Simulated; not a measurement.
# Cu₃Sn: energy over volume and cell shape, part 2 of 2

A grid of calculations on Cu₃Sn (P6_3/mmc, No. 194; 8 atoms in the cell), to see where the energy is lowest and how it rises around there.

DFT PBE, scalar-relativistic, plane waves, PAW.

### 6 The run at (15.78 Å³, 0.684)

input.yaml reads:

```yaml
crystal:
  lattice:
    - [5.9718213561, 0.0, 0.0]
    - [-2.9859106781, 5.1717490012, 0.0]
    - [0.0, 0.0, 4.0877117182]
  atoms:
    - { symbol: Cu, position: [0.1552867446, 0.8447132554, 0.75] }
    - { symbol: Cu, position: [0.3105734891, 0.1552867446, 0.25] }
    - { symbol: Cu, position: [0.8447132554, 0.6894265109, 0.25] }
    - { symbol: Cu, position: [0.1552867446, 0.3105734891, 0.75] }
    - { symbol: Cu, position: [0.6894265109, 0.8447132554, 0.75] }
    - { symbol: Cu, position: [0.8447132554, 0.1552867446, 0.25] }
    - { symbol: Sn, position: [0.3333333333, 0.6666666667, 0.25] }
    - { symbol: Sn, position: [0.6666666667, 0.3333333333, 0.75] }
basis:
  ecutwfc: 520.0
kpoints:
  mp_grid: { grid: [9, 9, 10] }
hamiltonian:
  xc: pbe
  pseudopotentials: { kind: paw, paw: { folder: soft_1 } }
scf:
  occupations: { method: gaussian, width: 0.15 }
output:
  forces: true
  stress: true
  eigenvalues: true
```

The run is started by

```sh
$ dft run input.yaml --threads 4 --pin off --max-ram 8192MiB --backend cpu --events-out ev --progress --plain --runs-dir out
```

What it wrote, cut to the lines that bear on the results:

```text
Warning: RAYON_NUM_THREADS=4 ignored (pool sized by the plan → 4); use --threads N
[...]
Pseudopotentials: kind: paw
Pseudopotential: Cu, paw, valence charge 19, recommended cutoff 420 eV (normal), <dir>
Pseudopotential: Sn, paw, valence charge 14, recommended cutoff 420 eV (normal), <dir>
Functional definition: PBE
[...]
Crystal: 8 atoms, lattice volume = 126.248 Å³
Basis set: ecut = 520 eV, 3387 PW (Γ), exchange–correlation on 90×90×64 points (8 copies of the dense FFT grid, shifted against one another)
Bands: 86, of which v1, the nominal top of the filled ones, is band 71 counted from 1 (70 counted from 0)
Symmetry: 24 space group operations
Space group: P63/mmc (ITA 194), of the structure as read, at distance tolerance 5.0e-5 Å
k-points: 72 of 810
[...]
SCF iter   1: F=—  HF=-51804.037963 eV  |F-HF|=—  |Δ(HF+E_count)|=         —  Δρ=1.96e-1  dr2=3.16e1  ethr=3.10e-3  ⟨swp⟩=5.6  Hψ=22669  notcnv=0  defer=65
[...]
SCF converged after 10 iterations
Free energy (F): -51799.244144 eV
[...]
E sigma→0 (E₀):  -51799.229477 eV
Entropy (-TS):   -0.029334 eV (-3.667 meV/atom)
Fermi energy:    13.901711 eV
[...]
--- Forces (eV/Å), atoms counted from 1 ---
  atom   1  Cu    -0.22057722     0.12735032     0.00000000
  atom   2  Cu    -0.22057722    -0.12735032    -0.00000000
  atom   3  Cu    -0.00000000     0.25470064     0.00000000
  atom   4  Cu     0.00000000    -0.25470064     0.00000000
  atom   5  Cu     0.22057722     0.12735032     0.00000000
  atom   6  Cu     0.22057722    -0.12735032     0.00000000
  atom   7  Sn     0.00000000    -0.00000000    -0.00000000
  atom   8  Sn    -0.00000000     0.00000000     0.00000000
[...]
--- Stress (GPa, compression-positive) ---
       -7.450869       0.000000       0.000000
        0.000000      -7.450869      -0.000000
        0.000000      -0.000000      -1.343637
  P = ⅓ Tr σ = -5.4151 GPa (-54.151 kbar)
--- Band table (eV; the first three rows and the last of 72) ---
[...]
```

Run time: 18 s. Hardware: 4 threads of Intel Xeon Platinum 8259CL at 2.50GHz (Skylake/Cascade Lake), shared host; peak memory 1.2 GiB.

Energy on the map's scale: 50.8 meV/atom.

### 7 Point (13.44 Å³, 0.684)

Changes to input.yaml since step 6:

```diff
@@ -2,5 +2,5 @@
   lattice:
-    - [5.9718213561, 0.0, 0.0]
-    - [-2.9859106781, 5.1717490012, 0.0]
-    - [0.0, 0.0, 4.0877117182]
+    - [5.6610114569, 0.0, 0.0]
+    - [-2.8305057285, 4.9025797328, 0.0]
+    - [0.0, 0.0, 3.8749623422]
   atoms:
```

The run is started by

```sh
$ dft run input.yaml --threads 4 --pin off --max-ram 8192MiB --backend cpu --events-out ev --progress --plain --runs-dir out
```

What it wrote, cut to the lines that bear on the results:

```text
[...]
SCF converged after 10 iterations
Free energy (F): -51798.916973 eV
[...]
E sigma→0 (E₀):  -51798.903989 eV
Entropy (-TS):   -0.025967 eV (-3.246 meV/atom)
Fermi energy:    17.108637 eV
[...]
--- Forces (eV/Å), atoms counted from 1 ---
  atom   1  Cu    -0.13043753     0.07530814     0.00000000
  atom   2  Cu    -0.13043753    -0.07530814     0.00000000
  atom   3  Cu    -0.00000000     0.15061628     0.00000000
  atom   4  Cu     0.00000000    -0.15061628     0.00000000
  atom   5  Cu     0.13043753     0.07530814     0.00000000
  atom   6  Cu     0.13043753    -0.07530814     0.00000000
  atom   7  Sn     0.00000000    -0.00000000     0.00000000
  atom   8  Sn    -0.00000000     0.00000000     0.00000000
[...]
--- Stress (GPa, compression-positive) ---
        9.504424       0.000000       0.000000
        0.000000       9.504424       0.000000
        0.000000       0.000000      23.447361
  P = ⅓ Tr σ = 14.1521 GPa (141.521 kbar)
--- Band table (eV; the first three rows and the last of 72) ---
[...]
```

It took 23 s on 4 threads of Intel Xeon Platinum 8259CL at 2.50GHz (Skylake/Cascade Lake), shared host; peak memory 1.1 GiB.

On the map this point reads 91.7 meV/atom.

### 8 The run at (15.78 Å³, 0.804)

Changes to input.yaml since step 7:

```diff
@@ -2,5 +2,5 @@
   lattice:
-    - [5.6610114569, 0.0, 0.0]
-    - [-2.8305057285, 4.9025797328, 0.0]
-    - [0.0, 0.0, 3.8749623422]
+    - [5.6604195781, 0.0, 0.0]
+    - [-2.8302097891, 4.9020671507, 0.0]
+    - [0.0, 0.0, 4.5498452569]
   atoms:
```

The run is started by

```sh
$ dft run input.yaml --threads 4 --pin off --max-ram 8192MiB --backend cpu --events-out ev --progress --plain --runs-dir out
```

What it wrote, cut to the lines that bear on the results:

```text
[...]
SCF converged after 10 iterations
Free energy (F): -51799.389811 eV
[...]
E sigma→0 (E₀):  -51799.376115 eV
Entropy (-TS):   -0.027392 eV (-3.424 meV/atom)
Fermi energy:    13.914326 eV
[...]
--- Forces (eV/Å), atoms counted from 1 ---
  atom   1  Cu    -0.03242159     0.01871861     0.00000000
  atom   2  Cu    -0.03242159    -0.01871861     0.00000000
  atom   3  Cu    -0.00000000     0.03743723     0.00000000
  atom   4  Cu     0.00000000    -0.03743723     0.00000000
  atom   5  Cu     0.03242159     0.01871861     0.00000000
  atom   6  Cu     0.03242159    -0.01871861     0.00000000
  atom   7  Sn     0.00000000     0.00000000     0.00000000
  atom   8  Sn    -0.00000000    -0.00000000     0.00000000
[...]
--- Stress (GPa, compression-positive) ---
       -5.934950       0.000000       0.000000
        0.000000      -5.934950       0.000000
        0.000000       0.000000      -9.037300
  P = ⅓ Tr σ = -6.9691 GPa (-69.691 kbar)
--- Band table (eV; the first three rows and the last of 72) ---
[...]
```

Run time: 25 s. Hardware: 4 threads of Intel Xeon Platinum 8259CL at 2.50GHz (Skylake/Cascade Lake), shared host; peak memory 1.2 GiB.

That is 32.6 meV/atom from the zero.

### 9 Grid point (13.44 Å³, 0.804)

Changes to input.yaml since step 8:

```diff
@@ -2,5 +2,5 @@
   lattice:
-    - [5.6604195781, 0.0, 0.0]
-    - [-2.8302097891, 4.9020671507, 0.0]
-    - [0.0, 0.0, 4.5498452569]
+    - [5.3658169212, 0.0, 0.0]
+    - [-2.6829084606, 4.6469337658, 0.0]
+    - [0.0, 0.0, 4.3130436412]
   atoms:
```

The run is started by

```sh
$ dft run input.yaml --threads 4 --pin off --max-ram 8192MiB --backend cpu --events-out ev --progress --plain --runs-dir out
```

What it wrote, cut to the lines that bear on the results:

```text
[...]
SCF converged after 10 iterations
Free energy (F): -51799.306953 eV
[...]
E sigma→0 (E₀):  -51799.294749 eV
Entropy (-TS):   -0.024408 eV (-3.051 meV/atom)
Fermi energy:    17.158937 eV
[...]
--- Forces (eV/Å), atoms counted from 1 ---
  atom   1  Cu     0.24365480    -0.14067416     0.00000000
  atom   2  Cu     0.24365480     0.14067416     0.00000000
  atom   3  Cu     0.00000000    -0.28134833     0.00000000
  atom   4  Cu     0.00000000     0.28134833     0.00000000
  atom   5  Cu    -0.24365480    -0.14067416     0.00000000
  atom   6  Cu    -0.24365480     0.14067416     0.00000000
  atom   7  Sn     0.00000000     0.00000000     0.00000000
  atom   8  Sn     0.00000000    -0.00000000     0.00000000
[...]
--- Stress (GPa, compression-positive) ---
       12.964593       0.000000       0.000000
        0.000000      12.964593       0.000000
        0.000000       0.000000       8.182432
  P = ⅓ Tr σ = 11.3705 GPa (113.705 kbar)
--- Band table (eV; the first three rows and the last of 72) ---
[...]
```

Wall time 24 s (4 threads of Intel Xeon Platinum 8259CL at 2.50GHz (Skylake/Cascade Lake), shared host); peak memory 1.1 GiB.

On the map this point reads 42.9 meV/atom.

### 10 The same system, input altered

Changes to input.yaml since step 9:

```diff
@@ -22,6 +22,7 @@
 scf:
-  occupations: { method: gaussian, width: 0.15 }
+  occupations: { method: gaussian, width: 2.0 }
+  max_iter: 100
 output:
   forces: true
+  eigenvalues: true
   stress: true
-  eigenvalues: true
```

The run is started by

```sh
$ dft run input.yaml --threads 4 --pin off --max-ram 8192MiB --backend cpu --events-out ev --progress --plain --runs-dir out
```

What it wrote, cut to the lines that bear on the results:

```text
Warning: RAYON_NUM_THREADS=4 ignored (pool sized by the plan → 4); use --threads N
band count auto-derived: 100 (N_el = 142.0; filled up to band 71; 86 by the electrons, moments and atoms)
[...]
[... 4 set-up lines as earlier in the session ...]
[...]
Crystal: 8 atoms, lattice volume = 107.544 Å³
Basis set: ecut = 520 eV, 2873 PW (Γ), exchange–correlation on 80×80×72 points (8 copies of the dense FFT grid, shifted against one another)
Bands: 100, of which v1, the nominal top of the filled ones, is band 71 counted from 1 (70 counted from 0)
[... 2 set-up lines as earlier in the session ...]
k-points: 72 of 810
[...]
SCF converged after 10 iterations
Free energy (F): -51801.707263 eV
[...]
E sigma→0 (E₀):  -51798.812461 eV
Entropy (-TS):   -5.789605 eV (-723.701 meV/atom)
Fermi energy:    17.439640 eV
[...]
--- Forces (eV/Å), atoms counted from 1 ---
  atom   1  Cu     0.15333099    -0.08852569     0.00000000
  atom   2  Cu     0.15333099     0.08852569     0.00000000
  atom   3  Cu    -0.00000000    -0.17705137     0.00000000
  atom   4  Cu    -0.00000000     0.17705137     0.00000000
  atom   5  Cu    -0.15333099    -0.08852569     0.00000000
  atom   6  Cu    -0.15333099     0.08852569     0.00000000
  atom   7  Sn     0.00000000     0.00000000     0.00000000
  atom   8  Sn     0.00000000    -0.00000000     0.00000000
[...]
--- Stress (GPa, compression-positive) ---
       17.283041       0.000000       0.000000
        0.000000      17.283041       0.000000
        0.000000       0.000000      14.422522
  P = ⅓ Tr σ = 16.3295 GPa (163.295 kbar)
--- Band table (eV; the first three rows and the last of 72) ---
[...]
```

Run time: 35 s. Hardware: 4 threads of Intel Xeon Platinum 8259CL at 2.50GHz (Skylake/Cascade Lake), shared host; peak memory 1.2 GiB.

### 11 A look at that input

The run converged and reported no error. That alone doesn't make the input a sound one.

Look at the input: scf.occupations.width is 2.0. The width is far wider than usual, so occupations near the Fermi level are blurred and the entropy term grows.

The way back: set scf.occupations.width to 0.15.

| run | ending | energy change | pressure (GPa) | gap (eV) | force (eV/Å) | cycles | time |
| --- | --- | --- | --- | --- | --- | --- | --- |
| step 9 | converged | 0 | 11.4 | 0.00 | 0.28 | 10 | 24 s |
| altered | converged | +60.3 meV/atom (σ→0) | 16.3 | 0.00 | 0.18 | 10 | 35 s |

Changing the smearing moves the energy by +60.3 meV/atom (σ→0 values), and the pressure goes from 11.4 to 16.3 GPa and the largest force goes from 0.28 to 0.18 eV/Å. Cost: 35 s against 24 s.

### 12 Grid point (15.00 Å³, 0.871)

Changes to input.yaml since step 9:

```diff
@@ -2,5 +2,5 @@
   lattice:
-    - [5.3658169212, 0.0, 0.0]
-    - [-2.6829084606, 4.6469337658, 0.0]
-    - [0.0, 0.0, 4.3130436412]
+    - [5.4185135977, 0.0, 0.0]
+    - [-2.7092567989, 4.6925704263, 0.0]
+    - [0.0, 0.0, 4.7200671949]
   atoms:
```

The run is started by

```sh
$ dft run input.yaml --threads 4 --pin off --max-ram 8192MiB --backend cpu --events-out ev --progress --plain --runs-dir out
```

What it wrote, cut to the lines that bear on the results:

```text
Warning: RAYON_NUM_THREADS=4 ignored (pool sized by the plan → 4); use --threads N
[...]
[... 4 set-up lines as earlier in the session ...]
[...]
Crystal: 8 atoms, lattice volume = 120.016 Å³
Basis set: ecut = 520 eV, 3215 PW (Γ), exchange–correlation on 90×90×72 points (8 copies of the dense FFT grid, shifted against one another)
Bands: 86, of which v1, the nominal top of the filled ones, is band 71 counted from 1 (70 counted from 0)
[... 1 set-up line as earlier in the session ...]
Space group: P63/mmc (ITA 194), of the structure as read, at distance tolerance 4.9e-5 Å
k-points: 72 of 810
[...]
SCF iter   1: F=—  HF=-51804.410892 eV  |F-HF|=—  |Δ(HF+E_count)|=         —  Δρ=2.05e-1  dr2=3.26e1  ethr=3.10e-3  ⟨swp⟩=5.7  Hψ=22787  notcnv=0  defer=55
[...]
SCF converged after 10 iterations
Free energy (F): -51799.340330 eV
[...]
E sigma→0 (E₀):  -51799.324746 eV
Entropy (-TS):   -0.031168 eV (-3.896 meV/atom)
Fermi energy:    14.856259 eV
[...]
--- Forces (eV/Å), atoms counted from 1 ---
  atom   1  Cu     0.22362092    -0.12910760     0.00000000
  atom   2  Cu     0.22362092     0.12910760     0.00000000
  atom   3  Cu     0.00000000    -0.25821520     0.00000000
  atom   4  Cu    -0.00000000     0.25821520    -0.00000000
  atom   5  Cu    -0.22362092    -0.12910760     0.00000000
  atom   6  Cu    -0.22362092     0.12910760    -0.00000000
  atom   7  Sn     0.00000000     0.00000000    -0.00000000
  atom   8  Sn    -0.00000000     0.00000000     0.00000000
[...]
--- Stress (GPa, compression-positive) ---
        1.047023      -0.000000       0.000000
        0.000000       1.047023      -0.000000
        0.000000      -0.000000      -6.866664
  P = ⅓ Tr σ = -1.5909 GPa (-15.909 kbar)
--- Band table (eV; the first three rows and the last of 72) ---
[...]
```

Run time: 24 s. Hardware: 4 threads of Intel Xeon Platinum 8259CL at 2.50GHz (Skylake/Cascade Lake), shared host; peak memory 1.1 GiB.

Energy on the map's scale: 38.7 meV/atom.

### 13 The run at (15.00 Å³, 0.772)

Changes to input.yaml since step 12:

```diff
@@ -2,5 +2,5 @@
   lattice:
-    - [5.4185135977, 0.0, 0.0]
-    - [-2.7092567989, 4.6925704263, 0.0]
-    - [0.0, 0.0, 4.7200671949]
+    - [5.6406670351, 0.0, 0.0]
+    - [-2.8203335176, 4.8849609467, 0.0]
+    - [0.0, 0.0, 4.3555959739]
   atoms:
```

The run is started by

```sh
$ dft run input.yaml --threads 4 --pin off --max-ram 8192MiB --backend cpu --events-out ev --progress --plain --runs-dir out
```

What it wrote, cut to the lines that bear on the results:

```text
[...]
SCF converged after 10 iterations
Free energy (F): -51799.623127 eV
[...]
E sigma→0 (E₀):  -51799.612089 eV
Entropy (-TS):   -0.022076 eV (-2.760 meV/atom)
Fermi energy:    14.890774 eV
[...]
--- Forces (eV/Å), atoms counted from 1 ---
  atom   1  Cu    -0.03541774     0.02044844     0.00000000
  atom   2  Cu    -0.03541774    -0.02044844     0.00000000
  atom   3  Cu    -0.00000000     0.04089689     0.00000000
  atom   4  Cu     0.00000000    -0.04089689     0.00000000
  atom   5  Cu     0.03541774     0.02044844     0.00000000
  atom   6  Cu     0.03541774    -0.02044844     0.00000000
  atom   7  Sn     0.00000000     0.00000000     0.00000000
  atom   8  Sn    -0.00000000    -0.00000000     0.00000000
[...]
--- Stress (GPa, compression-positive) ---
       -2.608590       0.000000       0.000000
       -0.000000      -2.608590       0.000000
        0.000000       0.000000      -2.937833
  P = ⅓ Tr σ = -2.7183 GPa (-27.183 kbar)
--- Band table (eV; the first three rows and the last of 72) ---
[...]
```

Run time: 21 s. Hardware: 4 threads of Intel Xeon Platinum 8259CL at 2.50GHz (Skylake/Cascade Lake), shared host; peak memory 1.1 GiB.

On the map this point reads 3.4 meV/atom.

### 14 Grid point (15.00 Å³, 0.713)

Changes to input.yaml since step 13:

```diff
@@ -2,5 +2,5 @@
   lattice:
-    - [5.6406670351, 0.0, 0.0]
-    - [-2.8203335176, 4.8849609467, 0.0]
-    - [0.0, 0.0, 4.3555959739]
+    - [5.7939474144, 0.0, 0.0]
+    - [-2.8969737072, 5.017705649, 0.0]
+    - [0.0, 0.0, 4.1281875327]
   atoms:
```

The run is started by

```sh
$ dft run input.yaml --threads 4 --pin off --max-ram 8192MiB --backend cpu --events-out ev --progress --plain --runs-dir out
```

What it wrote, cut to the lines that bear on the results:

```text
[...]
SCF converged after 10 iterations
Free energy (F): -51799.508506 eV
[...]
E sigma→0 (E₀):  -51799.494461 eV
Entropy (-TS):   -0.028089 eV (-3.511 meV/atom)
Fermi energy:    14.882499 eV
[...]
--- Forces (eV/Å), atoms counted from 1 ---
  atom   1  Cu    -0.15177053     0.08762475     0.00000000
  atom   2  Cu    -0.15177053    -0.08762475     0.00000000
  atom   3  Cu    -0.00000000     0.17524951     0.00000000
  atom   4  Cu    -0.00000000    -0.17524951    -0.00000000
  atom   5  Cu     0.15177053     0.08762475     0.00000000
  atom   6  Cu     0.15177053    -0.08762475     0.00000000
  atom   7  Sn    -0.00000000     0.00000000     0.00000000
  atom   8  Sn     0.00000000     0.00000000    -0.00000000
[...]
--- Stress (GPa, compression-positive) ---
       -3.581492       0.000000      -0.000000
        0.000000      -3.581492      -0.000000
       -0.000000      -0.000000       2.060163
  P = ⅓ Tr σ = -1.7009 GPa (-17.009 kbar)
--- Band table (eV; the first three rows and the last of 72) ---
[...]
```

It took 24 s on 4 threads of Intel Xeon Platinum 8259CL at 2.50GHz (Skylake/Cascade Lake), shared host; peak memory 1.1 GiB.

That is 17.7 meV/atom from the zero.

### 15 Grid point (13.44 Å³, 0.713)

Changes to input.yaml since step 14:

```diff
@@ -2,5 +2,5 @@
   lattice:
-    - [5.7939474144, 0.0, 0.0]
-    - [-2.8969737072, 5.017705649, 0.0]
-    - [0.0, 0.0, 4.1281875327]
+    - [5.5858623378, 0.0, 0.0]
+    - [-2.7929311689, 4.8374986866, 0.0]
+    - [0.0, 0.0, 3.9799269157]
   atoms:
```

The run is started by

```sh
$ dft run input.yaml --threads 4 --pin off --max-ram 8192MiB --backend cpu --events-out ev --progress --plain --runs-dir out
```

What it wrote, cut to the lines that bear on the results:

```text
Warning: RAYON_NUM_THREADS=4 ignored (pool sized by the plan → 4); use --threads N
[...]
[... 4 set-up lines as earlier in the session ...]
[...]
Crystal: 8 atoms, lattice volume = 107.544 Å³
Basis set: ecut = 520 eV, 2925 PW (Γ), exchange–correlation on 90×90×60 points (8 copies of the dense FFT grid, shifted against one another)
Bands: 86, of which v1, the nominal top of the filled ones, is band 71 counted from 1 (70 counted from 0)
[... 2 set-up lines as earlier in the session ...]
k-points: 72 of 810
[...]
SCF iter   1: F=—  HF=-51804.592232 eV  |F-HF|=—  |Δ(HF+E_count)|=         —  Δρ=2.20e-1  dr2=3.28e1  ethr=3.10e-3  ⟨swp⟩=5.4  Hψ=22370  notcnv=0  defer=89
[...]
SCF converged after 10 iterations
Free energy (F): -51799.131704 eV
[...]
E sigma→0 (E₀):  -51799.117715 eV
Entropy (-TS):   -0.027979 eV (-3.497 meV/atom)
Fermi energy:    17.135142 eV
[...]
--- Forces (eV/Å), atoms counted from 1 ---
  atom   1  Cu    -0.05834014     0.03368270     0.00000000
  atom   2  Cu    -0.05834014    -0.03368270     0.00000000
  atom   3  Cu     0.00000000     0.06736539     0.00000000
  atom   4  Cu    -0.00000000    -0.06736539     0.00000000
  atom   5  Cu     0.05834014     0.03368270     0.00000000
  atom   6  Cu     0.05834014    -0.03368270     0.00000000
  atom   7  Sn     0.00000000     0.00000000     0.00000000
  atom   8  Sn    -0.00000000    -0.00000000     0.00000000
[...]
--- Stress (GPa, compression-positive) ---
        9.555353      -0.000000       0.000000
       -0.000000       9.555353       0.000000
        0.000000       0.000000      19.773028
  P = ⅓ Tr σ = 12.9612 GPa (129.612 kbar)
--- Band table (eV; the first three rows and the last of 72) ---
[...]
```

Run time: 26 s. Hardware: 4 threads of Intel Xeon Platinum 8259CL at 2.50GHz (Skylake/Cascade Lake), shared host; peak memory 1.1 GiB.

Energy on the map's scale: 64.8 meV/atom.

### 16 All points together

49 points were computed. Energies in meV/atom, from the relaxed crystal:

```
c/a of the conventional cell ↓, volume per atom (Å³) →  13.44  13.83  14.22  14.61  15.00  15.39  15.78
                                                 0.871   86.8   60.8   45.1   38.2   38.7   45.6   57.8
                                                 0.837   59.7   36.4   23.2   18.5   20.9   29.5   43.4
                                                 0.804   42.9   20.8    8.7    4.9    8.4   17.9   32.6
                                                 0.772   38.4   16.1    3.8    0.0    3.4   12.9   27.5
                                                 0.742   46.2   22.6    9.1    4.3    6.7   15.4   29.2
                                                 0.713   64.8   39.0   23.6   16.9   17.7   24.8   37.3
                                                 0.684   91.7   63.1   45.2   36.2   34.9   40.1   50.8
```

On the same grid, pressure (GPa):

```tsv
c/a of the conventional cell ↓, volume per atom (Å³) →	13.44	13.83	14.22	14.61	15.00	15.39	15.78
0.871	13.0	8.4	4.6	1.2	−1.6	−4.0	−6.0
0.837	11.8	7.4	3.6	0.4	−2.4	−4.7	−6.6
0.804	11.4	6.9	3.2	0.0	−2.7	−5.0	−7.0
0.772	11.5	7.0	3.2	0.0	−2.7	−5.0	−7.0
0.742	12.0	7.5	3.7	0.4	−2.4	−4.7	−6.7
0.713	13.0	8.4	4.5	1.1	−1.7	−4.1	−6.1
0.684	14.2	9.4	5.4	2.0	−0.9	−3.3	−5.4
```

### 17 Summary of results

What follows sums up all 2 parts. Changes of volume or cell count from the first structure of part 1.

| quantity | value |
| --- | --- |
| relaxed cell | a = 5.591 Å, b = 5.591 Å, c = 4.318 Å, α = 90.00°, β = 90.00°, γ = 120.00° |
| space group (0.01 Å) | P6_3/mmc (No. 194) |
| volume | 14.61 Å³/atom |
| lowest point | (14.61 Å³, 0.772), 0.0 meV/atom |
| highest computed point | (13.44 Å³, 0.684), 91.7 meV/atom above the lowest |
| pressure (GPa) | −7.0 at (15.78 Å³, 0.772) to 14.2 at (13.44 Å³, 0.684); 0.0 at the lowest point |
| time for all points | 22 min on 4 threads, shared host |
| step 10, run with occupations.width 2.0 (against step 9) | converged, 10 SCF cycles; not a sound result |

In words: The relaxed volume is 4.2 % larger than at the start. The lowest computed point is at (14.61 Å³, 0.772), which is the relaxed crystal itself. No other kind of well shows on this grid. The highest computed point, (13.44 Å³, 0.684), lies 91.7 meV/atom above the lowest. Round the minimum the two coordinates are nearly uncoupled. With the other coordinates free, the energies away from the reference would be the same or lower.
